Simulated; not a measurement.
# C2H8BGaOSi: single points with varied inputs, part 2 of 2

Gaussian basis; the settings change from run to run.

### 7 revPBE/aug-cc-pVDZ

Options: high accuracy.

Input file in.yaml:

```yaml
crystal:
  periodic: [false, false, false]
  atoms:
    - {symbol: B, position_ang: [-2.918347, 0.856696, -0.506298]}
    - {symbol: C, position_ang: [-1.763649, 1.117993, 0.446487]}
    - {symbol: C, position_ang: [-0.568342, 0.497992, 0.392301]}
    - {symbol: O, position_ang: [-0.239158, -0.412269, -0.520685]}
    - {symbol: Si, position_ang: [1.128774, -1.379218, -0.538870]}
    - {symbol: Ga, position_ang: [3.092495, -0.346518, 0.436358]}
    - {symbol: H, position_ang: [-3.945985, 1.460124, -0.384449]}
    - {symbol: H, position_ang: [-2.820215, 0.050040, -1.383891]}
    - {symbol: H, position_ang: [-1.842928, 1.844071, 1.251035]}
    - {symbol: H, position_ang: [0.221842, 0.729799, 1.112518]}
    - {symbol: H, position_ang: [0.806044, -2.650342, 0.170718]}
    - {symbol: H, position_ang: [1.334852, -1.700689, -1.973868]}
    - {symbol: H, position_ang: [4.459164, -1.113913, 0.336552]}
    - {symbol: H, position_ang: [3.055454, 1.046234, 1.162072]}
basis:
  gaussian: {orbitals: aug-cc-pVDZ}
hamiltonian: {xc: {name: revPBE}}
accuracy: high
output: {forces: true}
```

Command:

```
$ dft run in.yaml --threads 2 --pin off --events-out ev --progress --plain --max-ram 22528MiB --backend cpu
```

What it wrote, cut to the lines that bear on the results:

```text
Functional definition: revPBE
  name "revPBE"
  cite "Zhang & Yang, Phys. Rev. Lett. 80, 890 (1998) doi:10.1103/PhysRevLett.80.890"
  cite "Perdew, Burke & Ernzerhof, Phys. Rev. Lett. 77, 3865 (1996) doi:10.1103/PhysRevLett.77.3865"
[...]
4521 factors; integrals over basis functions are off by at most 7.5e-9 eV
[...]
mean field -65174.94760793 eV, -2395.1351474252 hartree, gradient 3.6e-8 eV, S^2 0.000000; 0 other end points of the search recorded, 0 dependent functions left out
[...]
reference -65174.94762729 eV, -2395.1351481368 hartree; 39, 39 occupied and 188, 188 virtual orbitals, 4521 factors
Total energy: -65174.94762729 eV, -2395.1351481368 hartree
Atom 0 at    -2.918347     0.856696    -0.506298 Å, force    -0.124838     0.039220    -0.021225 eV/Å
Atom 1 at    -1.763649     1.117993     0.446487 Å, force    -0.871281     0.328639    -0.114119 eV/Å
[...]
Atom 4 at     1.128774    -1.379218    -0.538870 Å, force     1.433076    -0.727479     0.103065 eV/Å
Atom 5 at     3.092495    -0.346518     0.436358 Å, force     0.050626     0.005284     0.016922 eV/Å
Atom 6 at    -3.945985     1.460124    -0.384449 Å, force    -0.328911     0.188597     0.033390 eV/Å
Atom 7 at    -2.820215     0.050040    -1.383891 Å, force     0.012045    -0.248768    -0.280737 eV/Å
Atom 8 at    -1.842928     1.844071     1.251035 Å, force    -0.047337     0.352936     0.382562 eV/Å
Atom 9 at     0.221842     0.729799     1.112518 Å, force     0.347590     0.112781     0.333568 eV/Å
Atom 10 at     0.806044    -2.650342     0.170718 Å, force    -0.104955    -0.359601     0.185753 eV/Å
Atom 11 at     1.334852    -1.700689    -1.973868 Å, force     0.035670    -0.091775    -0.397806 eV/Å
Atom 12 at     4.459164    -1.113913     0.336552 Å, force     0.201384    -0.104112    -0.010669 eV/Å
Atom 13 at     3.055454     1.046234     1.162072 Å, force     0.011997     0.188089     0.094543 eV/Å
Dipole moment:     0.671410    -0.152722     0.194905 e Å
```

Run time: 29 s. Hardware: 2 threads of AMD EPYC 7R13, shared host; peak memory 1.6 GiB.

Largest force 1.610 eV/Å, dipole 3.44 D.

### 8 rPW86-PBE/def2-mTZVPP

This run has D4 dispersion.

Changes to in.yaml since step 7:

```diff
@@ -18,5 +18,4 @@
 basis:
-  gaussian: {orbitals: aug-cc-pVDZ}
-hamiltonian: {xc: {name: revPBE}}
-accuracy: high
+  gaussian: {orbitals: def2-mTZVPP}
+hamiltonian: {xc: {name: rPW86-PBE}, dispersion: d4}
 output: {forces: true}
```

The command is unchanged.

What it wrote, cut to the lines that bear on the results:

```text
Functional definition: rPW86-PBE
  name "rPW86-PBE"
  cite "Murray, Lee & Langreth, J. Chem. Theory Comput. 5, 2754 (2009) doi:10.1021/ct900365q"
  cite "Perdew, Burke & Ernzerhof, Phys. Rev. Lett. 77, 3865 (1996) doi:10.1103/PhysRevLett.77.3865"
  parent pbe
[...]
1776 factors; their error is unknown
[...]
mean field -65225.05747850 eV, -2396.9766512029 hartree, gradient 3.7e-5 eV, S^2 0.000000; 0 other end points of the search recorded, 0 dependent functions left out
[...]
reference -65225.05764025 eV, -2396.9766571471 hartree; 39, 39 occupied and 145, 145 virtual orbitals, 1776 factors
Total energy: -65225.43516380 eV, -2396.9905308817 hartree
Atom 0 at    -2.918347     0.856696    -0.506298 Å, force    -0.097012     0.020088    -0.030902 eV/Å
Atom 1 at    -1.763649     1.117993     0.446487 Å, force    -0.539809     0.200848    -0.073082 eV/Å
[...]
Atom 4 at     1.128774    -1.379218    -0.538870 Å, force     0.608695    -0.473152    -0.056141 eV/Å
Atom 5 at     3.092495    -0.346518     0.436358 Å, force     0.006537     0.016566     0.016406 eV/Å
Atom 6 at    -3.945985     1.460124    -0.384449 Å, force    -0.023663     0.010902    -0.000883 eV/Å
Atom 7 at    -2.820215     0.050040    -1.383891 Å, force    -0.006192    -0.013667    -0.018542 eV/Å
Atom 8 at    -1.842928     1.844071     1.251035 Å, force    -0.032520     0.125728     0.125809 eV/Å
Atom 9 at     0.221842     0.729799     1.112518 Å, force     0.140938     0.025525     0.111782 eV/Å
Atom 10 at     0.806044    -2.650342     0.170718 Å, force    -0.030559    -0.068914     0.025005 eV/Å
Atom 11 at     1.334852    -1.700689    -1.973868 Å, force    -0.006222    -0.024553    -0.071980 eV/Å
Atom 12 at     4.459164    -1.113913     0.336552 Å, force     0.116469    -0.049641    -0.001005 eV/Å
Atom 13 at     3.055454     1.046234     1.162072 Å, force     0.017482     0.101958     0.053107 eV/Å
Dipole moment:     0.686551    -0.155271     0.212588 e Å
```

It took 7.5 s on 2 threads of AMD EPYC 7R13, shared host; peak memory 0.72 GiB.

Largest force 0.773 eV/Å, dipole 3.53 D.

### 9 RPA/aug-cc-pVTZ

This run has coordinates scaled by 1.12, finite nuclei.

Input file in.yaml:

```yaml
crystal:
  periodic: [false, false, false]
  atoms:
    - {symbol: B, position_ang: [-3.268549, 0.959499, -0.567053]}
    - {symbol: C, position_ang: [-1.975286, 1.252153, 0.500065]}
    - {symbol: C, position_ang: [-0.636543, 0.557751, 0.439377]}
    - {symbol: O, position_ang: [-0.267857, -0.461741, -0.583168]}
    - {symbol: Si, position_ang: [1.264226, -1.544725, -0.603535]}
    - {symbol: Ga, position_ang: [3.463594, -0.388100, 0.488721]}
    - {symbol: H, position_ang: [-4.419503, 1.635339, -0.430583]}
    - {symbol: H, position_ang: [-3.158641, 0.056045, -1.549958]}
    - {symbol: H, position_ang: [-2.064079, 2.065359, 1.401159]}
    - {symbol: H, position_ang: [0.248463, 0.817375, 1.246020]}
    - {symbol: H, position_ang: [0.902770, -2.968383, 0.191204]}
    - {symbol: H, position_ang: [1.495034, -1.904772, -2.210732]}
    - {symbol: H, position_ang: [4.994264, -1.247582, 0.376939]}
    - {symbol: H, position_ang: [3.422108, 1.171782, 1.301521]}
basis:
  gaussian: {orbitals: aug-cc-pVTZ, nuclear_model: gaussian}
hamiltonian: {xc: {name: PBE}}
correlation: {method: rpa}
```

Command:

```
$ dft run in.yaml --threads 2 --pin off --events-out ev --progress --plain --max-ram 22528MiB --backend cuda --devices 0, --max-vram 18GiB
```

What it wrote, cut to the lines that bear on the results:

```text
Functional definition: PBE
  name "PBE"
  cite "Perdew, Burke & Ernzerhof, Phys. Rev. Lett. 77, 3865 (1996) doi:10.1103/PhysRevLett.77.3865"
  parent pbe
[...]
2763 factors; integrals over basis functions are off by at most 1.1e-3 eV
[...]
mean field -65163.67444897 eV, -2394.7208664746 hartree, gradient 5.0e-6 eV, S^2 0.000000; 0 other end points of the search recorded, 0 dependent functions left out
18 core orbitals not correlated: weight in the atoms' cores, before any rotation towards them, 1.000 or more for the frozen orbitals, at most 0.000 for the correlated occupied ones
reference -65088.34593706 eV, -2391.9525947214 hartree; 21, 21 occupied and 438, 438 virtual orbitals, 2763 factors
Total energy: -65134.59531775 eV, -2393.6522281130 hartree
```

Run time: 7.5 s. Hardware: 1 × H100 (card shared with other runs) with 2 threads of AMD EPYC 7R13, shared host; peak host memory 2.8 GiB.

### 10 r2SCAN0/def2-TZVP

Set apart from the defaults: D3(BJ) dispersion, the search for lower states set to light.

Input file in.yaml:

```yaml
crystal:
  periodic: [false, false, false]
  atoms:
    - {symbol: B, position_ang: [-2.918347, 0.856696, -0.506298]}
    - {symbol: C, position_ang: [-1.763649, 1.117993, 0.446487]}
    - {symbol: C, position_ang: [-0.568342, 0.497992, 0.392301]}
    - {symbol: O, position_ang: [-0.239158, -0.412269, -0.520685]}
    - {symbol: Si, position_ang: [1.128774, -1.379218, -0.538870]}
    - {symbol: Ga, position_ang: [3.092495, -0.346518, 0.436358]}
    - {symbol: H, position_ang: [-3.945985, 1.460124, -0.384449]}
    - {symbol: H, position_ang: [-2.820215, 0.050040, -1.383891]}
    - {symbol: H, position_ang: [-1.842928, 1.844071, 1.251035]}
    - {symbol: H, position_ang: [0.221842, 0.729799, 1.112518]}
    - {symbol: H, position_ang: [0.806044, -2.650342, 0.170718]}
    - {symbol: H, position_ang: [1.334852, -1.700689, -1.973868]}
    - {symbol: H, position_ang: [4.459164, -1.113913, 0.336552]}
    - {symbol: H, position_ang: [3.055454, 1.046234, 1.162072]}
basis:
  gaussian: {orbitals: def2-TZVP}
hamiltonian: {xc: {name: r2SCAN0}, dispersion: d3bj}
scf: {lower_state_search: light}
```

Command:

```
$ dft run in.yaml --threads 2 --pin off --events-out ev --progress --plain --max-ram 22528MiB --backend cpu
```

What it wrote, cut to the lines that bear on the results:

```text
Warning: the engine holds no damping parameters fitted to this dispersion correction and functional, so the run takes those fitted to r2scan0 beside the three-body term, which d3bj leaves out (hamiltonian.dispersion, under Limitations)
Functional definition: r2SCAN0
  name "r2SCAN0"
  cite "Bursch, Neugebauer, Ehlert & Grimme, J. Chem. Phys. 156, 134105 (2022) doi:10.1063/5.0086040"
  cite "Furness, Kaplan, Ning, Perdew & Sun, J. Phys. Chem. Lett. 11, 8208 (2020) doi:10.1021/acs.jpclett.0c02405"
  cite "Furness, Kaplan, Ning, Perdew & Sun, J. Phys. Chem. Lett. 11, 9248 (2020) doi:10.1021/acs.jpclett.0c03077"
  parent r2scan
[...]
1713 factors; their error is unknown
[...]
mean field -65179.45081525 eV, -2395.3006372417 hartree, gradient 2.2e-5 eV, S^2 0.000000; 0 other end points of the search recorded, 0 dependent functions left out
reference -65179.45082994 eV, -2395.3006377817 hartree; 39, 39 occupied and 218, 218 virtual orbitals, 1713 factors
Total energy: -65179.56051331 eV, -2395.3046685712 hartree
```

Wall time 9.5 s (2 threads of AMD EPYC 7R13, shared host); peak memory 0.72 GiB.

### 11 All runs side by side

```csv
level,charge,multiplicity,geometry,functions,energy (eV),time
SVWN5/def2-mTZVPP,0,1,shaken,184,-65022.252,1.7 s
RPBE/aug-pcseg-2,0,1,"relaxed, point charge",477,-65183.527,3 s
r2SCANh/6-31G*,0,1,shaken,130,-65149.970,6 s
revPBE/x2c-TZVPPall,-1,2,shaken,326,-65714.504,15 s
r2SCAN0/def2-TZVPP,0,3,shaken,326,-65171.521,24 s
revPBE/aug-cc-pVDZ,0,1,relaxed,227,-65174.948,29 s
rPW86-PBE/def2-mTZVPP,0,1,relaxed,184,-65225.435,7.5 s
RPA/aug-cc-pVTZ,0,1,scaled,477,-65134.595,7.5 s
r2SCAN0/def2-TZVP,0,1,relaxed,257,-65179.561,9.5 s
```

### 12 Outcome

What follows sums up all 2 parts.

```
                                         quantity                     value
                                             runs                         9
                                         quickest  SVWN5/def2-mTZVPP, 1.7 s
                                          slowest  revPBE/aug-cc-pVDZ, 29 s
spread of total energies, same state and geometry                   50.5 eV
                  dipole, same state and geometry            3.44 to 3.53 D
```

What this shows: Run time spans a factor of 17, from SVWN5/def2-mTZVPP to revPBE/aug-cc-pVDZ. The jobs differ in tasks and options as well as level. Total energies at one charge and spin differ by 50 eV between levels, so only differences within one level mean anything. At the PBE0-D4/def2-TZVP geometry and in the same state, runs without warnings or point charges leave forces up to 1.61 eV/Å (revPBE/aug-cc-pVDZ), against 47.3 eV/Å where the atoms were moved.
